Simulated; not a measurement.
# AsH₃O (singlet): PBE, r2SCAN, B97M-V, PBE0, B3LYP, wB97M-V over vertical spin and charge gaps and displaced geometries, cc-pVDZ, part 2 of 3

Gaussian basis; cc-pVDZ, all electrons in the functionals. Earlier steps stand in the parts before.

## Step 13: B97M-V, charge 0, triplet

The input, in.yaml:

```yaml
crystal:
  periodic: [false, false, false]
  atoms:
    - {symbol: O, position_ang: [0.000000, 0.168214, 1.466234]}
    - {symbol: As, position_ang: [0.000000, -0.052729, -0.321929]}
    - {symbol: H, position_ang: [0.000000, -0.703437, 1.868656]}
    - {symbol: H, position_ang: [1.092352, 0.976364, -0.606637]}
    - {symbol: H, position_ang: [-1.092352, 0.976364, -0.606637]}
basis:
  gaussian: {orbitals: cc-pVDZ}
magnetization: {spin_polarized: true, initial_magnetization: 2}
hamiltonian: {xc: {name: B97M-V}}
```

The run is started by

```
> dft run in.yaml --threads 1 --pin off --events-out ev --progress --plain --max-ram 2393MiB
```

Standard output (excerpt; [...] marks lines left out):

```text
Functional definition: B97M-V
  name "B97M-V"
  cite "Mardirossian & Head-Gordon, J. Chem. Phys. 142, 074111 (2015) doi:10.1063/1.4907719"
  cite "Becke, J. Chem. Phys. 107, 8554 (1997) doi:10.1063/1.475007"
  cite "Vydrov & Van Voorhis, J. Chem. Phys. 133, 244103 (2010) doi:10.1063/1.3521275"
  # Of w^i u^j: cxij and so on, Table III.
[...]
  gx(w, u) = cx00 + cx01*u + cx02*u^2 + (cx10 + cx11*u)*w
[...]
  gos(w, u) = cos00 + cos01*u + cos03*u^3 + cos10*w + cos32*w^3*u^2
[...]
      + integral(e_c_pw_mod_opposite_spin*gos(b97_w_opposite, b97_u_opposite)) + vv10(b, c)
676 factors; their error is unknown
[...]
mean field -62919.42134229 eV, -2312.2460860134 hartree, gradient 1.7e-5 eV, S^2 2.004757; 10 other end points of the search recorded, 0 dependent functions left out
reference -62919.42138143 eV, -2312.2460874520 hartree; 23, 21 occupied and 33, 35 virtual orbitals, 676 factors
Total energy: -62919.42138143 eV, -2312.2460874520 hartree
```

Run time: 52 s. Hardware: 1 thread of AMD EPYC, shared host.

From the report: ⟨S²⟩ of the determinant 2.005 (pure triplet: 2.00).

From charge 0, singlet: +4.740 eV.

## Step 14: B97M-V, charge 1, doublet

Edit in.yaml of step 13 so:

```diff
@@ -10,3 +10,4 @@
   gaussian: {orbitals: cc-pVDZ}
-magnetization: {spin_polarized: true, initial_magnetization: 2}
+total_charge: 1
+magnetization: {spin_polarized: true, initial_magnetization: 1}
 hamiltonian: {xc: {name: B97M-V}}
```

Launched as before.

Standard output (excerpt; [...] marks lines left out):

```text
Functional definition: B97M-V
  name "B97M-V"
  cite "Mardirossian & Head-Gordon, J. Chem. Phys. 142, 074111 (2015) doi:10.1063/1.4907719"
  cite "Becke, J. Chem. Phys. 107, 8554 (1997) doi:10.1063/1.475007"
  cite "Vydrov & Van Voorhis, J. Chem. Phys. 133, 244103 (2010) doi:10.1063/1.3521275"
  # Of w^i u^j: cxij and so on, Table III.
[...]
  gx(w, u) = cx00 + cx01*u + cx02*u^2 + (cx10 + cx11*u)*w
[...]
  gos(w, u) = cos00 + cos01*u + cos03*u^3 + cos10*w + cos32*w^3*u^2
[...]
      + integral(e_c_pw_mod_opposite_spin*gos(b97_w_opposite, b97_u_opposite)) + vv10(b, c)
676 factors; their error is unknown
[...]
mean field -62914.27243459 eV, -2312.0568671458 hartree, gradient 3.1e-5 eV, S^2 0.753041; 4 other end points of the search recorded, 0 dependent functions left out
reference -62914.27247057 eV, -2312.0568684680 hartree; 22, 21 occupied and 34, 35 virtual orbitals, 676 factors
Total energy: -62914.27247057 eV, -2312.0568684680 hartree
```

Wall time 27 s (1 thread of AMD EPYC, shared host).

From the report: ⟨S²⟩ of the determinant 0.753 (pure doublet: 0.75).

From charge 0, singlet: +9.889 eV.

## Step 15: B97M-V, displaced geometry v2

The input, in.yaml:

```yaml
crystal:
  periodic: [false, false, false]
  atoms:
    - {symbol: O, position_ang: [0.133651, 0.163701, 1.457591]}
    - {symbol: As, position_ang: [-0.031223, -0.048868, -0.318978]}
    - {symbol: H, position_ang: [0.045397, -0.732000, 1.863426]}
    - {symbol: H, position_ang: [1.220857, 0.892533, -0.593653]}
    - {symbol: H, position_ang: [-1.066906, 0.873397, -0.696536]}
basis:
  gaussian: {orbitals: cc-pVDZ}
hamiltonian: {xc: {name: B97M-V}}
```

Same command.

Standard output (excerpt; [...] marks lines left out):

```text
Functional definition: B97M-V
  name "B97M-V"
  cite "Mardirossian & Head-Gordon, J. Chem. Phys. 142, 074111 (2015) doi:10.1063/1.4907719"
  cite "Becke, J. Chem. Phys. 107, 8554 (1997) doi:10.1063/1.475007"
  cite "Vydrov & Van Voorhis, J. Chem. Phys. 133, 244103 (2010) doi:10.1063/1.3521275"
  # Of w^i u^j: cxij and so on, Table III.
[...]
  gx(w, u) = cx00 + cx01*u + cx02*u^2 + (cx10 + cx11*u)*w
[...]
  gos(w, u) = cos00 + cos01*u + cos03*u^3 + cos10*w + cos32*w^3*u^2
[...]
      + integral(e_c_pw_mod_opposite_spin*gos(b97_w_opposite, b97_u_opposite)) + vv10(b, c)
676 factors; their error is unknown
[...]
mean field -62923.92669151 eV, -2312.4116545435 hartree, gradient 2.0e-5 eV, S^2 0.000000; 0 other end points of the search recorded, 0 dependent functions left out
reference -62923.92672829 eV, -2312.4116558952 hartree; 22, 22 occupied and 34, 34 virtual orbitals, 676 factors
Total energy: -62923.92672829 eV, -2312.4116558952 hartree
```

Run time: 7 s. Hardware: 1 thread of AMD EPYC, shared host.

From charge 0, singlet: +0.235 eV.

## Step 16: PBE0, charge 0, singlet

The input, in.yaml:

```yaml
crystal:
  periodic: [false, false, false]
  atoms:
    - {symbol: O, position_ang: [0.000000, 0.168214, 1.466234]}
    - {symbol: As, position_ang: [0.000000, -0.052729, -0.321929]}
    - {symbol: H, position_ang: [0.000000, -0.703437, 1.868656]}
    - {symbol: H, position_ang: [1.092352, 0.976364, -0.606637]}
    - {symbol: H, position_ang: [-1.092352, 0.976364, -0.606637]}
basis:
  gaussian: {orbitals: cc-pVDZ}
hamiltonian: {xc: {name: PBE0}}
output: {orbitals: {seedname: orbitals}}
```

The command is unchanged.

Standard output (excerpt; [...] marks lines left out):

```text
Functional definition: PBE0
  name "PBE0"
  cite "Adamo & Barone, J. Chem. Phys. 110, 6158 (1999) doi:10.1063/1.478522"
  cite "Perdew, Burke & Ernzerhof, Phys. Rev. Lett. 77, 3865 (1996) doi:10.1103/PhysRevLett.77.3865"
  parent pbe
[...]
586 factors; integrals over basis functions are off by at most 1.4e-3 eV
[...]
mean field -62926.44790373 eV, -2312.5043073837 hartree, gradient 2.4e-5 eV, S^2 0.000000; 0 other end points of the search recorded, 0 dependent functions left out
reference -62926.44792122 eV, -2312.5043080266 hartree; 22, 22 occupied and 34, 34 virtual orbitals, 586 factors
Total energy: -62926.44792122 eV, -2312.5043080266 hartree
```

It took 3.2 s on 1 thread of AMD EPYC, shared host.

## Step 17: PBE0, charge 0, triplet

Edit in.yaml of step 16 so:

```diff
@@ -10,2 +10,3 @@
   gaussian: {orbitals: cc-pVDZ}
+magnetization: {spin_polarized: true, initial_magnetization: 2}
 hamiltonian: {xc: {name: PBE0}}
```

Same command.

Standard output (excerpt; [...] marks lines left out):

```text
Functional definition: PBE0
  name "PBE0"
  cite "Adamo & Barone, J. Chem. Phys. 110, 6158 (1999) doi:10.1063/1.478522"
  cite "Perdew, Burke & Ernzerhof, Phys. Rev. Lett. 77, 3865 (1996) doi:10.1103/PhysRevLett.77.3865"
  parent pbe
[...]
586 factors; integrals over basis functions are off by at most 1.4e-3 eV
[...]
mean field -62921.75474326 eV, -2312.3318369178 hartree, gradient 3.6e-5 eV, S^2 2.004803; 2 other end points of the search recorded, 0 dependent functions left out
reference -62921.75476404 eV, -2312.3318376813 hartree; 23, 21 occupied and 33, 35 virtual orbitals, 586 factors
Total energy: -62921.75476404 eV, -2312.3318376813 hartree
```

Run time: 7 s. Hardware: 1 thread of AMD EPYC, shared host.

From the report: ⟨S²⟩ of the determinant 2.005 (pure triplet: 2.00).

From charge 0, singlet: +4.693 eV.

## Step 18: PBE0, charge 1, doublet

Edit in.yaml of step 17 so:

```diff
@@ -10,4 +10,5 @@
   gaussian: {orbitals: cc-pVDZ}
-magnetization: {spin_polarized: true, initial_magnetization: 2}
+total_charge: 1
+magnetization: {spin_polarized: true, initial_magnetization: 1}
 hamiltonian: {xc: {name: PBE0}}
-output: {orbitals: {seedname: orbitals}}
+output: {forces: true, orbitals: {seedname: orbitals}}
```

The command is unchanged.

Standard output:

```text
Functional definition: PBE0
  name "PBE0"
  cite "Adamo & Barone, J. Chem. Phys. 110, 6158 (1999) doi:10.1063/1.478522"
  cite "Perdew, Burke & Ernzerhof, Phys. Rev. Lett. 77, 3865 (1996) doi:10.1103/PhysRevLett.77.3865"
  parent pbe
  parameter a = 0.25
  parameter kappa = 0.804
  parameter beta = 0.06672455060314922
  exchange = (1 - a)*pbe_x(kappa = kappa, mu = beta*pi^2/3) + a*exact_x
  correlation = pbe_c(beta = beta)
586 factors; integrals over basis functions are off by at most 1.4e-3 eV
mean field evaluation 1: about -62902.4399 eV, gradient 6.0e1 eV
mean field evaluation 2: about -62789.3597 eV, gradient 1.4e2 eV
mean field evaluation 4: about -62916.3305 eV, gradient 5.2e0 eV
mean field evaluation 8: about -62916.5314 eV, gradient 7.9e-1 eV
mean field evaluation 16: about -62916.5378 eV, gradient 4.3e-4 eV
mean field -62916.53781333 eV, -2312.1401182790 hartree, gradient 2.1e-5 eV, S^2 0.754702; 1 other end points of the search recorded, 0 dependent functions left out
the calculation of the forces begins
reference -62916.53783267 eV, -2312.1401189895 hartree; 22, 21 occupied and 34, 35 virtual orbitals, 586 factors
Total energy: -62916.53783267 eV, -2312.1401189895 hartree
Atom 0 at     0.000000     0.168214     1.466234 Å, force     0.000000    -0.695428    -1.924306 eV/Å
Atom 1 at     0.000000    -0.052729    -0.321929 Å, force    -0.000000     2.772049     1.630590 eV/Å
Atom 2 at     0.000000    -0.703437     1.868656 Å, force     0.000000    -0.578845     1.168127 eV/Å
Atom 3 at     1.092352     0.976364    -0.606637 Å, force     0.596686    -0.748888    -0.437205 eV/Å
Atom 4 at    -1.092352     0.976364    -0.606637 Å, force    -0.596686    -0.748888    -0.437205 eV/Å
Dipole moment:     0.000000    -0.229464    -0.228849 e Å
```

Wall time 7.5 s (1 thread of AMD EPYC, shared host).

From the report: ⟨S²⟩ of the determinant 0.755 (pure doublet: 0.75).

From charge 0, singlet: +9.910 eV.

## Step 19: PBE0, displaced geometry v1

The input, in.yaml:

```yaml
crystal:
  periodic: [false, false, false]
  atoms:
    - {symbol: O, position_ang: [0.001808, 0.180873, 1.476772]}
    - {symbol: As, position_ang: [0.000974, -0.056213, -0.322544]}
    - {symbol: H, position_ang: [0.048938, -0.647611, 1.825428]}
    - {symbol: H, position_ang: [1.038513, 0.969377, -0.620063]}
    - {symbol: H, position_ang: [-1.188576, 0.985554, -0.671552]}
basis:
  gaussian: {orbitals: cc-pVDZ}
hamiltonian: {xc: {name: PBE0}}
output: {forces: true, orbitals: {seedname: orbitals}}
```

Same command.

Standard output:

```text
Functional definition: PBE0
  name "PBE0"
  cite "Adamo & Barone, J. Chem. Phys. 110, 6158 (1999) doi:10.1063/1.478522"
  cite "Perdew, Burke & Ernzerhof, Phys. Rev. Lett. 77, 3865 (1996) doi:10.1103/PhysRevLett.77.3865"
  parent pbe
  parameter a = 0.25
  parameter kappa = 0.804
  parameter beta = 0.06672455060314922
  exchange = (1 - a)*pbe_x(kappa = kappa, mu = beta*pi^2/3) + a*exact_x
  correlation = pbe_c(beta = beta)
586 factors; integrals over basis functions are off by at most 1.2e-3 eV
mean field evaluation 1: about -62922.6660 eV, gradient 4.5e1 eV
mean field evaluation 2: about -62911.5368 eV, gradient 8.6e1 eV
mean field evaluation 4: about -62926.1894 eV, gradient 1.6e0 eV
mean field evaluation 8: about -62926.2460 eV, gradient 6.9e-2 eV
mean field evaluation 16: about -62926.2460 eV, gradient 3.2e-5 eV
mean field -62926.24599864 eV, -2312.4968875087 hartree, gradient 3.2e-5 eV, S^2 0.000000; 0 other end points of the search recorded, 0 dependent functions left out
the calculation of the forces begins
reference -62926.24601645 eV, -2312.4968881632 hartree; 22, 22 occupied and 34, 34 virtual orbitals, 586 factors
Total energy: -62926.24601645 eV, -2312.4968881632 hartree
Atom 0 at     0.001808     0.180873     1.476772 Å, force    -0.201733     3.945349    -1.686284 eV/Å
Atom 1 at     0.000974    -0.056213    -0.322544 Å, force    -1.462523     0.157001    -0.168466 eV/Å
Atom 2 at     0.048938    -0.647611     1.825428 Å, force     0.175884    -3.946947     1.731618 eV/Å
Atom 3 at     1.038513     0.969377    -0.620063 Å, force     0.559853     0.624490    -0.184541 eV/Å
Atom 4 at    -1.188576     0.985554    -0.671552 Å, force     0.928518    -0.779894     0.307674 eV/Å
Dipole moment:     0.046313    -0.224801    -0.125084 e Å
```

Run time: 4 s. Hardware: 1 thread of AMD EPYC, shared host.

From charge 0, singlet: +0.202 eV.

## Step 20: PBE0, displaced geometry v2

The input, in.yaml:

```yaml
crystal:
  periodic: [false, false, false]
  atoms:
    - {symbol: O, position_ang: [0.133651, 0.163701, 1.457591]}
    - {symbol: As, position_ang: [-0.031223, -0.048868, -0.318978]}
    - {symbol: H, position_ang: [0.045397, -0.732000, 1.863426]}
    - {symbol: H, position_ang: [1.220857, 0.892533, -0.593653]}
    - {symbol: H, position_ang: [-1.066906, 0.873397, -0.696536]}
basis:
  gaussian: {orbitals: cc-pVDZ}
hamiltonian: {xc: {name: PBE0}}
output: {orbitals: {seedname: orbitals}}
```

Same command.

Standard output (excerpt; [...] marks lines left out):

```text
Functional definition: PBE0
  name "PBE0"
  cite "Adamo & Barone, J. Chem. Phys. 110, 6158 (1999) doi:10.1063/1.478522"
  cite "Perdew, Burke & Ernzerhof, Phys. Rev. Lett. 77, 3865 (1996) doi:10.1103/PhysRevLett.77.3865"
  parent pbe
[...]
585 factors; integrals over basis functions are off by at most 1.2e-3 eV
[...]
mean field -62926.21109930 eV, -2312.4956049816 hartree, gradient 3.6e-5 eV, S^2 0.000000; 0 other end points of the search recorded, 0 dependent functions left out
reference -62926.21111708 eV, -2312.4956056349 hartree; 22, 22 occupied and 34, 34 virtual orbitals, 585 factors
Total energy: -62926.21111708 eV, -2312.4956056349 hartree
```

Run time: 3 s. Hardware: 1 thread of AMD EPYC, shared host.

From charge 0, singlet: +0.237 eV.

## Step 21: B3LYP, charge 0, singlet

The input, in.yaml:

```yaml
crystal:
  periodic: [false, false, false]
  atoms:
    - {symbol: O, position_ang: [0.000000, 0.168214, 1.466234]}
    - {symbol: As, position_ang: [0.000000, -0.052729, -0.321929]}
    - {symbol: H, position_ang: [0.000000, -0.703437, 1.868656]}
    - {symbol: H, position_ang: [1.092352, 0.976364, -0.606637]}
    - {symbol: H, position_ang: [-1.092352, 0.976364, -0.606637]}
basis:
  gaussian: {orbitals: cc-pVDZ}
hamiltonian: {xc: {name: B3LYP}}
```

Same command.

Standard output (excerpt; [...] marks lines left out):

```text
Functional definition: B3LYP
  name "B3LYP"
  cite "Stephens, Devlin, Chabalowski & Frisch, J. Phys. Chem. 98, 11623 (1994) doi:10.1021/j100096a001"
  cite "Becke, Phys. Rev. A 38, 3098 (1988) doi:10.1103/PhysRevA.38.3098"
  cite "Lee, Yang & Parr, Phys. Rev. B 37, 785 (1988) doi:10.1103/PhysRevB.37.785"
  cite "Vosko, Wilk & Nusair, Can. J. Phys. 58, 1200 (1980) doi:10.1139/p80-159"
[...]
586 factors; integrals over basis functions are off by at most 1.4e-3 eV
[...]
mean field -62937.27877686 eV, -2312.9023346298 hartree, gradient 2.1e-5 eV, S^2 0.000000; 0 other end points of the search recorded, 0 dependent functions left out
reference -62937.27895455 eV, -2312.9023411598 hartree; 22, 22 occupied and 34, 34 virtual orbitals, 586 factors
Total energy: -62937.27895455 eV, -2312.9023411598 hartree
```

Run time: 3.2 s. Hardware: 1 thread of AMD EPYC, shared host.

## Step 22: B3LYP, charge 0, triplet

Edit in.yaml of step 21 so:

```diff
@@ -10,2 +10,3 @@
   gaussian: {orbitals: cc-pVDZ}
+magnetization: {spin_polarized: true, initial_magnetization: 2}
 hamiltonian: {xc: {name: B3LYP}}
```

The command is unchanged.

Standard output (excerpt; [...] marks lines left out):

```text
Functional definition: B3LYP
  name "B3LYP"
  cite "Stephens, Devlin, Chabalowski & Frisch, J. Phys. Chem. 98, 11623 (1994) doi:10.1021/j100096a001"
  cite "Becke, Phys. Rev. A 38, 3098 (1988) doi:10.1103/PhysRevA.38.3098"
  cite "Lee, Yang & Parr, Phys. Rev. B 37, 785 (1988) doi:10.1103/PhysRevB.37.785"
  cite "Vosko, Wilk & Nusair, Can. J. Phys. 58, 1200 (1980) doi:10.1139/p80-159"
[...]
586 factors; integrals over basis functions are off by at most 1.4e-3 eV
[...]
mean field -62932.48243415 eV, -2312.7260722862 hartree, gradient 8.7e-6 eV, S^2 2.003455; 3 other end points of the search recorded, 0 dependent functions left out
reference -62932.48262750 eV, -2312.7260793919 hartree; 23, 21 occupied and 33, 35 virtual orbitals, 586 factors
Total energy: -62932.48262750 eV, -2312.7260793919 hartree
```

Run time: 7 s. Hardware: 1 thread of AMD EPYC, shared host.

From the report: ⟨S²⟩ of the determinant 2.003 (pure triplet: 2.00).

From charge 0, singlet: +4.796 eV.

(Part 2 of 3 ends here.)
